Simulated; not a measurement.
# Si7Ge: symmetry broken, then relaxed, part 4 of 4

Aim: for Si7Ge, break the symmetry and see whether a relaxation comes back.

DFT r2SCAN, scalar-relativistic, plane waves, PAW.

**9. Relaxing from there**

The input, input.yaml:

```yaml
crystal:
  lattice:
    - [-5.3513135046, 0.0687827237, -5.4443700715]
    - [0.0304304955, -5.3637741108, -5.4060178433]
    - [-5.4582799265, -5.509092761, 0.1757491456]
  atoms:
    - { symbol: Si, position: [0.3759290125, 0.37407499, 0.3711501201] }
    - { symbol: Si, position: [0.8756674945, 0.8719063532, 0.8724589924] }
    - { symbol: Si, position: [-0.0005122628, 0.4992496318, 0.0010926582] }
    - { symbol: Si, position: [0.5002459098, 0.0004827219, 0.4995320876] }
    - { symbol: Si, position: [0.0025756314, -0.0016815846, 0.4999842981] }
    - { symbol: Si, position: [0.4994022403, 0.5032180281, -0.000385661] }
    - { symbol: Si, position: [0.4994916352, -0.0014580371, 0.0008281327] }
    - { symbol: Si, position: [-0.0022755172, 0.4999958198, 0.5006529202] }
    - { symbol: Si, position: [0.8763632082, 0.3752839095, 0.3714641617] }
    - { symbol: Si, position: [0.3774091869, 0.8752765774, 0.8761413548] }
    - { symbol: Si, position: [0.3732965496, 0.3722038033, 0.8803121425] }
    - { symbol: Si, position: [0.8743118381, 0.8724232121, 0.3773021658] }
    - { symbol: Si, position: [0.3737584566, 0.8762611921, 0.3769227002] }
    - { symbol: Si, position: [0.8741667538, 0.3837756255, 0.8715802137] }
    - { symbol: Ge, position: [0.4993378285, 0.4984566708, 0.5030224484] }
    - { symbol: Ge, position: [1.0008320347, 1.000531086, -0.0020587354] }
basis:
  ecutwfc: 500
kpoints:
  mp_grid: { grid: [4, 4, 4] }
hamiltonian:
  xc: r2scan
scf:
  occupations: { method: gaussian, width: 0.05 }
output:
  forces: true
  stress: true
  eigenvalues: true
relax:
  adjacent_minimum: "off"
  f_tol: 0.01
  max_steps: 80
  cell: { stress_tol: 0.1 }
```

On the command line:

```bash
> dft run input.yaml --threads 2 --pin off --max-ram 5120MiB --backend cpu --events-out ev --progress --plain --runs-dir out
```

The program printed:

```text
Warning: RAYON_NUM_THREADS=2 ignored (pool sized by the plan → 2); use --threads N
Engine: dft, aarch64-unknown-linux-gnu
Pseudopotentials: kind: paw
Pseudopotential: Si, paw, valence charge 4, recommended cutoff 500 eV (meta_gga), Si.paw
Pseudopotential: Ge, paw, valence charge 14, recommended cutoff 500 eV (meta_gga), Ge.paw
Functional definition: r2SCAN
  parameter k0 = 0.174
  parameter k1 = 0.065
  parameter a1 = 4.9479
  exchange = r2scan_x(k0 = k0, k1 = k1, a1 = a1)
  correlation = r2scan_c
Crystal: 16 atoms, lattice volume = 326.755 Å³
Basis set: ecut = 500 eV, 8267 PW (Γ), exchange–correlation on 240×240×240 points (64 copies of the dense FFT grid, shifted against one another)
Bands: 58, of which v1, the nominal top of the filled ones, is band 42 counted from 1 (41 counted from 0)
Symmetry: 1 space group operations
Space group: P1 (ITA 1), of the structure as read, at distance tolerance 6.9e-5 Å
k-points: 36 of 64 (time reversal used)
Non-local potential: Si, projectors of the file, l = 0: 2, l = 1: 2, l = 2: 2
Non-local potential: Ge, projectors of the file, l = 0: 2, l = 1: 2, l = 2: 3, l = 3: 1
PAW form: soft (Blöchl's): semilocal exchange-correlation on the pseudo side does not see the compensation charge
PAW frozen core: Si, regenerated for the run's functional (the file was generated under x = pbe(κ = 0.804, μ = 0.2195149727645171), c = pbe(β = 0.06672455060314922))
PAW frozen core: Ge, regenerated for the run's functional (the file was generated under x = pbe(κ = 0.804, μ = 0.2195149727645171), c = pbe(β = 0.06672455060314922))
PAW one-centre angular grid: Si, 302 points (default); XC on 160 Gauss nodes
PAW one-centre angular grid: Ge, 590 points (default); XC on 160 Gauss nodes
Initial density: superposition of atomic densities (neutral atoms: chi_scale 0, normalization atom), corrected by the library's trained network
Initial wavefunctions: pseudopotential atomic-orbital guess
Functional: x = r2scan, c = r2scan; τ floored in thin density (d = 2e-4 eV/Å³)
SCF iter   1: F=—  HF=-17552.266386 eV  |F-HF|=—  |Δ(HF+E_count)|=         —  Δρ=4.06e-3  dr2=5.76e-2  dr2_τ=8.99e-2  ethr=1.77e-3  ⟨swp⟩=7.9  Hψ=10433  notcnv=0  defer=43
preconditioner: auto → Resta (q_TF=auto, 2.176 Å⁻¹)  ε∞=4.8  [insulator: Δε(μ)=0.396 eV  Ē_g=8.439 eV  σ=0.050 eV  W_gap=1.00  n_scr=58 (ndim 8)  ℏωp=16.4 eV  f_vac=0.000  D(μ)=0.00/eV (n_scr^D=0)  ε∞_Penn≈4.8]
SCF iter   2: F=—  HF=-17552.373726 eV  |F-HF|=—  |Δ(HF+E_count)|=   1.07e-1  Δρ=2.19e-3  dr2=1.28e-2  dr2_τ=8.54e-5  ethr=6.86e-5  ⟨swp⟩=2.1  Hψ=4186  notcnv=0  defer=319
SCF iter   3: F=—  HF=-17552.371857 eV  |F-HF|=—  |Δ(HF+E_count)|=   1.87e-3  Δρ=1.17e-3  dr2=3.32e-3  dr2_τ=2.88e-5  ethr=1.53e-5  ⟨swp⟩=2.0  Hψ=2129  notcnv=0  defer=319
SCF iter   4: F=—  HF=-17552.371262 eV  |F-HF|=—  |Δ(HF+E_count)|=   5.95e-4  Δρ=1.07e-4  dr2=3.16e-5  dr2_τ=5.64e-7  ethr=3.96e-6  ⟨swp⟩=2.7  Hψ=2774  notcnv=0  defer=319
SCF iter   5: F=—  HF=-17552.371383 eV  |F-HF|=—  |Δ(HF+E_count)|=   1.21e-4  Δρ=2.57e-5  dr2=2.48e-6  dr2_τ=2.24e-8  ethr=3.76e-8  ⟨swp⟩=2.0  Hψ=3226  notcnv=0  defer=319
SCF iter   6: F=—  HF=-17552.371384 eV  |F-HF|=—  |Δ(HF+E_count)|=   8.75e-7  Δρ=5.12e-6  dr2=1.21e-7  dr2_τ=1.16e-9  ethr=2.95e-9  ⟨swp⟩=2.0  Hψ=3173  notcnv=0  defer=319
SCF iter   7: F=-17552.371384 eV  HF=-17552.371384 eV  |F-HF|=7.46e-8  |Δ(HF+E_count)|=   4.32e-8  Δρ=3.10e-6  dr2=2.95e-8  dr2_τ=2.92e-10  ethr=1.19e-10  ⟨swp⟩=12.5  Hψ=11119  notcnv=0
SCF 1 converged in 7 iterations: F = -17552.371384 eV  dr2 = 2.95e-8
relax step   1: F+E_penalty+E_count = -17552.37138376 eV  Δ(F+E_penalty+E_count) = +0.000e0 eV  max|allowed force component| = 6.138e-1 eV/Å  Δτ_max = 0.0000 Å  P = +0.304 GPa  Ω = 326.755 Å³  (7 SCF iters, dr2 threshold 1.00e-7 eV, accepted)
Crystal: 16 atoms, lattice volume = 326.748 Å³
Basis set: ecut = 500 eV, 8277 PW (Γ), exchange–correlation on 240×240×240 points (64 copies of the dense FFT grid, shifted against one another)
Initial density: handed on by an earlier stage of this run
Initial wavefunctions: those handed on with the density
iter 1 solved again at ethr=1.09e-4 eV; its pass at ethr=3.10e-3 eV (dr2=9.13e-2 eV) is discarded
SCF iter   1: F=—  HF=-17552.543801 eV  |F-HF|=—  |Δ(HF+E_count)|=         —  Δρ=4.78e-3  dr2=9.98e-2  dr2_τ=1.13e-2  ethr=1.09e-4  ⟨swp⟩=3.2  Hψ=11219  notcnv=0
preconditioner: auto → Resta (q_TF=auto, 2.176 Å⁻¹)  ε∞=4.8  [insulator: Δε(μ)=0.358 eV  Ē_g=8.431 eV  σ=0.050 eV  W_gap=1.00  n_scr=58 (ndim 8)  ℏωp=16.4 eV  f_vac=0.000  D(μ)=0.00/eV (n_scr^D=0)  ε∞_Penn≈4.8]
SCF iter   2: F=—  HF=-17552.561291 eV  |F-HF|=—  |Δ(HF+E_count)|=   1.75e-2  Δρ=2.78e-3  dr2=3.33e-2  dr2_τ=3.77e-5  ethr=1.09e-4  ⟨swp⟩=3.4  Hψ=3791  notcnv=0  defer=1
SCF iter   3: F=—  HF=-17552.553775 eV  |F-HF|=—  |Δ(HF+E_count)|=   7.52e-3  Δρ=3.30e-4  dr2=3.82e-4  dr2_τ=8.11e-6  ethr=3.96e-5  ⟨swp⟩=2.6  Hψ=3974  notcnv=0  defer=1
SCF iter   4: F=—  HF=-17552.553957 eV  |F-HF|=—  |Δ(HF+E_count)|=   1.82e-4  Δρ=1.53e-4  dr2=8.71e-5  dr2_τ=3.87e-7  ethr=4.54e-7  ⟨swp⟩=2.5  Hψ=3500  notcnv=0  defer=1
SCF iter   5: F=—  HF=-17552.553990 eV  |F-HF|=—  |Δ(HF+E_count)|=   3.31e-5  Δρ=4.38e-5  dr2=6.25e-6  dr2_τ=8.06e-8  ethr=1.04e-7  ⟨swp⟩=2.0  Hψ=3562  notcnv=0  defer=1
SCF iter   6: F=-17552.553985 eV  HF=-17552.553984 eV  |F-HF|=1.79e-7  |Δ(HF+E_count)|=   5.70e-6  Δρ=1.40e-5  dr2=6.70e-7  dr2_τ=1.02e-8  ethr=1.90e-9  ⟨swp⟩=10.6  Hψ=10508  notcnv=0
SCF 2 converged in 6 iterations: F = -17552.553985 eV  dr2 = 6.70e-7
relax step   2: F+E_penalty+E_count = -17552.55398466 eV  Δ(F+E_penalty+E_count) = -1.826e-1 eV  max|allowed force component| = 4.105e-1 eV/Å  Δτ_max = 0.0470 Å  P = +0.053 GPa  Ω = 326.748 Å³  energy of the carried Pulay correction = +6.214e-7 eV  (6 SCF iters, dr2 threshold 1.60e-6 eV, accepted)
Crystal: 16 atoms, lattice volume = 327.423 Å³
Basis set: ecut = 500 eV, 8363 PW (Γ), exchange–correlation on 240×240×240 points (64 copies of the dense FFT grid, shifted against one another)
iter 1 solved again at ethr=1.22e-5 eV; its pass at ethr=3.10e-3 eV (dr2=1.02e-2 eV) is discarded
SCF iter   1: F=—  HF=-17552.641196 eV  |F-HF|=—  |Δ(HF+E_count)|=         —  Δρ=1.72e-3  dr2=1.06e-2  dr2_τ=2.72e-3  ethr=1.22e-5  ⟨swp⟩=3.1  Hψ=10491  notcnv=0
preconditioner: auto → Resta (q_TF=auto, 2.175 Å⁻¹)  ε∞=4.8  [insulator: Δε(μ)=0.516 eV  Ē_g=8.430 eV  σ=0.050 eV  W_gap=1.00  n_scr=58 (ndim 8)  ℏωp=16.4 eV  f_vac=0.000  D(μ)=0.00/eV (n_scr^D=0)  ε∞_Penn≈4.8]
SCF iter   2: F=—  HF=-17552.648539 eV  |F-HF|=—  |Δ(HF+E_count)|=   7.34e-3  Δρ=1.05e-3  dr2=3.91e-3  dr2_τ=5.04e-6  ethr=1.22e-5  ⟨swp⟩=2.2  Hψ=3133  notcnv=0
SCF iter   3: F=—  HF=-17552.648433 eV  |F-HF|=—  |Δ(HF+E_count)|=   1.06e-4  Δρ=1.41e-4  dr2=7.36e-5  dr2_τ=1.47e-6  ethr=4.65e-6  ⟨swp⟩=2.2  Hψ=3174  notcnv=0
SCF iter   4: F=—  HF=-17552.648542 eV  |F-HF|=—  |Δ(HF+E_count)|=   1.09e-4  Δρ=6.97e-5  dr2=1.76e-5  dr2_τ=8.97e-8  ethr=8.76e-8  ⟨swp⟩=2.2  Hψ=3529  notcnv=0
SCF iter   5: F=—  HF=-17552.648548 eV  |F-HF|=—  |Δ(HF+E_count)|=   5.76e-6  Δρ=2.97e-5  dr2=2.69e-6  dr2_τ=3.02e-8  ethr=2.10e-8  ⟨swp⟩=2.0  Hψ=3522  notcnv=0
SCF iter   6: F=-17552.648546 eV  HF=-17552.648546 eV  |F-HF|=7.44e-8  |Δ(HF+E_count)|=   1.97e-6  Δρ=6.28e-6  dr2=1.69e-7  dr2_τ=1.63e-9  ethr=1.90e-9  ⟨swp⟩=9.4  Hψ=10112  notcnv=0
SCF 3 converged in 6 iterations: F = -17552.648546 eV  dr2 = 1.69e-7
relax step   3: F+E_penalty+E_count = -17552.64854611 eV  Δ(F+E_penalty+E_count) = -9.456e-2 eV  max|allowed force component| = 1.323e-1 eV/Å  Δτ_max = 0.0207 Å  P = -0.098 GPa  Ω = 327.423 Å³  energy of the carried Pulay correction = -5.687e-5 eV  (6 SCF iters, dr2 threshold 1.60e-6 eV, accepted)
Crystal: 16 atoms, lattice volume = 327.089 Å³
iter 1 solved again at ethr=5.82e-7 eV; its pass at ethr=3.10e-3 eV (dr2=4.89e-4 eV) is discarded
SCF iter   1: F=—  HF=-17552.652504 eV  |F-HF|=—  |Δ(HF+E_count)|=         —  Δρ=5.28e-4  dr2=5.55e-4  dr2_τ=3.59e-4  ethr=5.82e-7  ⟨swp⟩=3.4  Hψ=9634  notcnv=0  defer=4
preconditioner: auto → Resta (q_TF=auto, 2.175 Å⁻¹)  ε∞=4.8  [insulator: Δε(μ)=0.588 eV  Ē_g=8.436 eV  σ=0.050 eV  W_gap=1.00  n_scr=58 (ndim 8)  ℏωp=16.4 eV  f_vac=0.000  D(μ)=0.00/eV (n_scr^D=0)  ε∞_Penn≈4.8]
SCF iter   2: F=—  HF=-17552.653246 eV  |F-HF|=—  |Δ(HF+E_count)|=   7.42e-4  Δρ=3.29e-4  dr2=2.16e-4  dr2_τ=7.88e-7  ethr=5.82e-7  ⟨swp⟩=2.0  Hψ=3252  notcnv=0
SCF iter   3: F=—  HF=-17552.653298 eV  |F-HF|=—  |Δ(HF+E_count)|=   5.13e-5  Δρ=3.09e-5  dr2=3.28e-6  dr2_τ=1.07e-7  ethr=2.58e-7  ⟨swp⟩=2.0  Hψ=3236  notcnv=0
SCF iter   4: F=-17552.653297 eV  HF=-17552.653298 eV  |F-HF|=9.56e-8  |Δ(HF+E_count)|=   2.78e-8  Δρ=1.42e-5  dr2=6.20e-7  dr2_τ=3.70e-9  ethr=1.30e-9  ⟨swp⟩=11.1  Hψ=10680  notcnv=0
SCF 4 converged in 4 iterations: F = -17552.653297 eV  dr2 = 6.20e-7
relax step   4: F+E_penalty+E_count = -17552.65329745 eV  Δ(F+E_penalty+E_count) = -4.751e-3 eV  max|allowed force component| = 1.559e-3 eV/Å  Δτ_max = 0.0112 Å  P = -0.005 GPa  Ω = 327.089 Å³  energy of the carried Pulay correction = -2.846e-5 eV  (4 SCF iters, dr2 threshold 1.09e-6 eV, accepted)
Initial wavefunctions: pseudopotential atomic-orbital guess (no wavefunctions were taken with the density)
iter 1 solved again at ethr=2.68e-7 eV; its pass at ethr=3.10e-3 eV (dr2=2.25e-4 eV) is discarded
SCF iter   1: F=—  HF=-17552.653166 eV  |F-HF|=—  |Δ(HF+E_count)|=         —  Δρ=4.95e-5  dr2=8.66e-7  dr2_τ=5.54e-7  ethr=2.68e-7  ⟨swp⟩=3.4  Hψ=16199  notcnv=0
SCF iter   2: F=—  HF=-17552.653277 eV  |F-HF|=—  |Δ(HF+E_count)|=   1.11e-4  Δρ=2.53e-5  dr2=2.79e-7  dr2_τ=2.72e-7  ethr=1.03e-9  ⟨swp⟩=2.0  Hψ=3600  notcnv=0
SCF iter   3: F=—  HF=-17552.653290 eV  |F-HF|=—  |Δ(HF+E_count)|=   1.30e-5  Δρ=5.68e-6  dr2=3.42e-8  dr2_τ=1.05e-8  ethr=3.32e-10  ⟨swp⟩=2.0  Hψ=3600  notcnv=0
SCF iter   4: F=—  HF=-17552.653291 eV  |F-HF|=—  |Δ(HF+E_count)|=   4.93e-7  Δρ=1.51e-6  dr2=3.35e-9  dr2_τ=7.95e-10  ethr=4.08e-11  ⟨swp⟩=2.0  Hψ=3600  notcnv=0
SCF iter   5: F=-17552.653291 eV  HF=-17552.653291 eV  |F-HF|=1.27e-10  |Δ(HF+E_count)|=   3.97e-8  Δρ=1.63e-7  dr2=6.88e-11  dr2_τ=4.04e-12  ethr=1.00e-12  ⟨swp⟩=8.1  Hψ=7794  notcnv=0
SCF 5 converged in 5 iterations: F = -17552.653291 eV  dr2 = 6.88e-11
relax step   5: F+E_penalty+E_count = -17552.65329062 eV  Δ(F+E_penalty+E_count) = +6.823e-6 eV  max|allowed force component| = 1.571e-3 eV/Å  Δτ_max = 0.0000 Å  P = -0.005 GPa  Ω = 327.089 Å³  stress off target by 1.14e-2 GPa  SCF on the basis re-selected at this cell (its energy is not comparable with the rows above)  (5 SCF iters)
basis re-selected at this cell: Δ(F+E_penalty+E_count) = +6.823e-6 eV, ΔP = -0.000 GPa vs the last step (what re-selecting the basis moved, of the pressure what is left beyond the Pulay correction that the steps carried, after the strain that the cell walked since its last selection, with what the two solves' SCF thresholds leave and, on support functions, any second-order correction that the steps lacked; it is no measure of the basis error at this ecutwfc). This SCF's stress stands 1.14e-2 GPa from its target on what of the cell is left free (relax.cell.stress_tol is 1.00e-1 GPa) and its largest allowed force component is 1.57e-3 eV/Å (relax.f_tol is 1.00e-2 eV/Å): within both
SCF converged after 5 iterations
Free energy (F): -17552.653291 eV
Harris-Foulkes:  -17552.653291 eV  (|F-HF|=1.27e-10)
Internal energy: -17552.653291 eV  (E = F + TS)
E sigma→0 (E₀):  -17552.653291 eV
Fermi energy:    6.703477 eV
--- Per-component energies (eV) ---
  E_band       = -298.163731
  E_kinetic    = 788.014518
  E_local      = -6438.282454  (includes V_loc(G=0)·N_el)
  E_nonlocal   = 1190.477645
  E_hartree    = 2823.588601
  E_xc         = -859.505374
  E_vxc        = -832.536815  (∫ρ·V_xc dr)
  E_paw        = -11342.056206  (= ΣΔE_a)
  E_vpaw       = -687.878704  (= ΣTr[D̂ρ^β])
  E_aug_tail   = 0.000071  (compensation charges beyond the density's cutoff)
  E_vtau       = 34.864864  (kinetic-family band-sum trace: ∫τ·v_τ [+ j·A + Jᵃ·Aᵃ] dr)
  E_ewald      = -3711.648498
  E_core_change = -3.241593  (= ΣΔE_core)
  E_smearing   = -0.000000  (= −TS)
  E_closure    = -0.000000  (closes the sum)
  Σ components = -17552.653291   (vs F -17552.653291, Δ=0.00e0)
--- Forces (eV/Å), atoms counted from 1 ---
  atom   1  Si    -0.00131605    -0.00117330     0.00030696
  atom   2  Si    -0.00134722    -0.00136844    -0.00023756
  atom   3  Si     0.00088161     0.00056107     0.00059532
  atom   4  Si     0.00094225     0.00033633     0.00074236
  atom   5  Si     0.00109940     0.00000674     0.00067381
  atom   6  Si     0.00070103     0.00051649     0.00088851
  atom   7  Si     0.00134569    -0.00026075    -0.00012099
  atom   8  Si     0.00062078     0.00002841    -0.00026660
  atom   9  Si    -0.00103148    -0.00022153    -0.00014640
  atom  10  Si    -0.00152649    -0.00010316    -0.00008920
  atom  11  Si     0.00020554     0.00022434    -0.00134437
  atom  12  Si    -0.00047125    -0.00038612    -0.00097598
  atom  13  Si    -0.00063736     0.00014840     0.00005718
  atom  14  Si    -0.00157130     0.00030963     0.00100378
  atom  15  Ge     0.00119603     0.00090254    -0.00111183
  atom  16  Ge     0.00091072     0.00047987     0.00002536
  max |Σ_I F_I| component: 1.89e-6 eV/Å
--- Stress (GPa, compression-positive) ---
       -0.005981       0.001386      -0.004267
        0.001386      -0.005512      -0.006193
       -0.004267      -0.006193      -0.003436
  P = ⅓ Tr σ = -0.0050 GPa (-0.050 kbar)
--- Band table (eV; the first three rows and the last of 36) ---
  k-point 0: bands = ["-18.3125", "-18.3124", "-18.3124", "-18.3123", "-18.3123", "-18.3123", "-18.2821", "-18.2821", "-18.2819", "-18.2819", "-6.2009", "-4.1220", "-3.6786", "-3.6784", "-3.6781", "-2.3425", "-1.7907", "-1.7906", "-1.7645", "-1.7645", "-1.7644", "-1.1142", "-0.8306", "-0.8305", "-0.8303", "3.3526", "3.3529", "3.3530", "3.4025", "3.4026", "3.4028", "5.0036", "5.0038", "5.0569", "5.0572", "5.0572", "5.2388", "5.2390", "5.2392", "6.4065", "6.4071", "6.4071", "6.9954", "7.3866", "7.3868", "7.3870", "7.4588", "7.4590", "7.7351", "8.2078", "8.2083", "8.2085", "9.1563", "9.1568", "9.1576", "9.8699", "9.8766", "9.8769"]
  k-point 1: bands = ["-18.3124", "-18.3124", "-18.3124", "-18.3123", "-18.3123", "-18.3123", "-18.2821", "-18.2821", "-18.2819", "-18.2819", "-5.9902", "-4.4935", "-3.8611", "-3.5866", "-3.5864", "-2.9893", "-2.6691", "-2.6690", "-0.9886", "-0.8453", "-0.7446", "-0.7444", "-0.6068", "-0.6066", "0.1668", "2.8052", "2.8053", "2.8149", "3.5283", "3.5711", "3.5713", "3.9767", "3.9768", "4.0415", "4.6851", "4.7193", "4.7474", "4.7476", "5.2519", "5.2524", "6.1011", "6.1016", "7.3545", "7.5980", "7.5982", "8.1950", "8.5062", "8.6269", "8.6811", "8.6814", "8.8944", "8.8945", "9.1193", "9.6132", "9.6136", "10.0959", "10.0961", "10.2120"]
  k-point 2: bands = ["-18.3124", "-18.3124", "-18.3124", "-18.3123", "-18.3123", "-18.3123", "-18.2820", "-18.2820", "-18.2820", "-18.2820", "-5.3784", "-5.3783", "-3.5766", "-3.5764", "-3.2705", "-3.2704", "-3.2704", "-3.2703", "-0.5167", "-0.5160", "-0.2525", "-0.2522", "-0.2521", "-0.2519", "2.2553", "2.2554", "2.7079", "2.7079", "2.7079", "2.7080", "2.7438", "2.7440", "4.0225", "4.0230", "4.0786", "4.0788", "4.0789", "4.0791", "5.5950", "5.5951", "5.5956", "5.5956", "8.0033", "8.0044", "8.2285", "8.2287", "8.2289", "8.2293", "8.5828", "8.5829", "10.1681", "10.1682", "10.1686", "10.1687", "11.1824", "11.1828", "11.2358", "11.2359"]
  k-point 35: bands = ["-18.3124", "-18.3124", "-18.3124", "-18.3123", "-18.3123", "-18.3123", "-18.2820", "-18.2820", "-18.2820", "-18.2820", "-5.3785", "-5.3785", "-3.5763", "-3.5762", "-3.2704", "-3.2702", "-3.2701", "-3.2700", "-0.5168", "-0.5168", "-0.2528", "-0.2526", "-0.2525", "-0.2523", "2.2551", "2.2552", "2.7080", "2.7081", "2.7082", "2.7083", "2.7442", "2.7442", "4.0228", "4.0229", "4.0787", "4.0788", "4.0790", "4.0791", "5.5953", "5.5954", "5.5958", "5.5959", "8.0039", "8.0039", "8.2286", "8.2288", "8.2290", "8.2292", "8.5834", "8.5834", "10.1677", "10.1684", "10.1686", "10.1693", "11.1818", "11.1818", "11.2350", "11.2351"]
--- Relaxed structure (4 steps of the walk, 4 accepted, 1 SCFs on fresh bases) ---
  F+E_penalty+E_count = -17552.65329062 eV   max|allowed force component| = 1.571e-3 eV/Å   (the final SCF, on the basis selected at the relaxed cell)
  cell:  # Å, volume = 327.0893 Å³
    - [-5.46879756888686, -6.58337636596229e-5, -5.468662471932539]
    - [-5.347422883664188e-5, -5.468783651855494, -5.468675546740308]
    - [-5.468628610109546, -5.468604276888376, -0.00023460633736599457]
  atoms:
    - { symbol: Si, position: [0.3737908062380661, 0.37379815161048463, 0.37373743769379025] }
    - { symbol: Si, position: [0.8738021759248683, 0.8737792085732228, 0.8737374414025019] }
    - { symbol: Si, position: [3.760564818433565e-7, 0.5000066731092327, 1.748211975471925e-5] }
    - { symbol: Si, position: [0.5000222059545572, 2.0869412218127437e-5, 0.4999761595004407] }
    - { symbol: Si, position: [3.4835076397860803e-5, -4.3326686540307024e-6, 0.49996331240793035] }
    - { symbol: Si, position: [0.5000106299271968, 0.5000543035049445, -3.570891751991656e-5] }
    - { symbol: Si, position: [0.5000299712447983, -6.653091310326875e-5, 3.0304160335781205e-5] }
    - { symbol: Si, position: [1.289316403169094e-5, 0.4999872730575601, 0.49996758169616257] }
    - { symbol: Si, position: [0.8786141809408716, 0.37377754085041165, 0.3737960633182562] }
    - { symbol: Si, position: [0.3786238022029773, 0.8738326937763041, 0.8737540560566189] }
    - { symbol: Si, position: [0.37376855929904224, 0.37371093078675693, 0.8787663498710793] }
    - { symbol: Si, position: [0.8737907372605266, 0.8737622492253349, 0.37865412681545096] }
    - { symbol: Si, position: [0.37380395781020936, 0.8786237042847791, 0.37380928232178523] }
    - { symbol: Si, position: [0.8737813510415601, 0.3787217469877612, 0.8737406049105341] }
    - { symbol: Ge, position: [0.49994809682508023, 0.4999503057676494, 0.5001004657272157] }
    - { symbol: Ge, position: [0.9999654211333351, 1.0000452124350965, -1.4959084335908202e-5] }
```

Wall time 5.9 min (2 threads of Arm Neoverse V2, shared host); peak memory 1.6 GiB.

Step by step:

```
step  E - E(step 1) (eV/cell)  largest force component (eV/Å)  pressure (GPa)  volume (Å³)
   1                   0.0000                          0.6138            0.30       326.76
   2                  -0.1826                          0.4105            0.05       326.75
   3                  -0.2772                          0.1323           -0.10       327.42
   4                  -0.2819                          0.0016            0.00       327.09
   5                  -0.2819                          0.0016            0.00       327.09
```

Step 1 is the start. Step 5 repeats the geometry before it on a plane-wave basis chosen anew for that cell, so its energy need not be comparable with the rows above.

|  | before | after | change |
| --- | --- | --- | --- |
| a (Å) | 7.634 | 7.734 | +1.3 % |
| b (Å) | 7.616 | 7.734 | +1.6 % |
| c (Å) | 7.757 | 7.734 | -0.3 % |
| α (°) | 61.23 | 60.00 | -2.0 % |
| β (°) | 61.92 | 60.00 | -3.1 % |
| γ (°) | 60.19 | 60.00 | -0.3 % |
| volume (Å³/atom) | 20.42 | 20.44 | +0.1 % |
| shortest distance (Å) | 2.297 | 2.360 | +2.7 % |
| space group (0.01 Å) | P1 | P-43m | changed |

**10. Results**

What follows sums up all 4 parts. Changes of volume or cell count from the first structure of part 1.

| quantity | value |
| --- | --- |
| cost of the disturbance (symmetry broken, then relaxed, step 3) | 135.5 meV/atom |
| end of the relaxation, from the reference (symmetry broken, then relaxed, step 3) | +0.0 meV/atom |
| final space group (symmetry broken, then relaxed, step 3) | P-43m (tolerance 0.05 Å; reference P-43m) |
| volume change (symmetry broken, then relaxed, step 3) | +0.06 % |
| cost of the disturbance (symmetry broken, then relaxed, step 7) | 17.6 meV/atom |
| end of the relaxation, from the reference (symmetry broken, then relaxed, step 7) | +0.0 meV/atom |
| final space group (symmetry broken, then relaxed, step 7) | P-43m (tolerance 0.05 Å; reference P-43m) |
| volume change (symmetry broken, then relaxed, step 7) | +0.04 % |

What this shows: Symmetry broken, then relaxed, step 3: it comes back to the reference (within 1.5 meV/atom), so the structure resists this disturbance. Symmetry broken, then relaxed, step 7: it comes back to the reference (within 1.5 meV/atom), so the structure resists this disturbance.
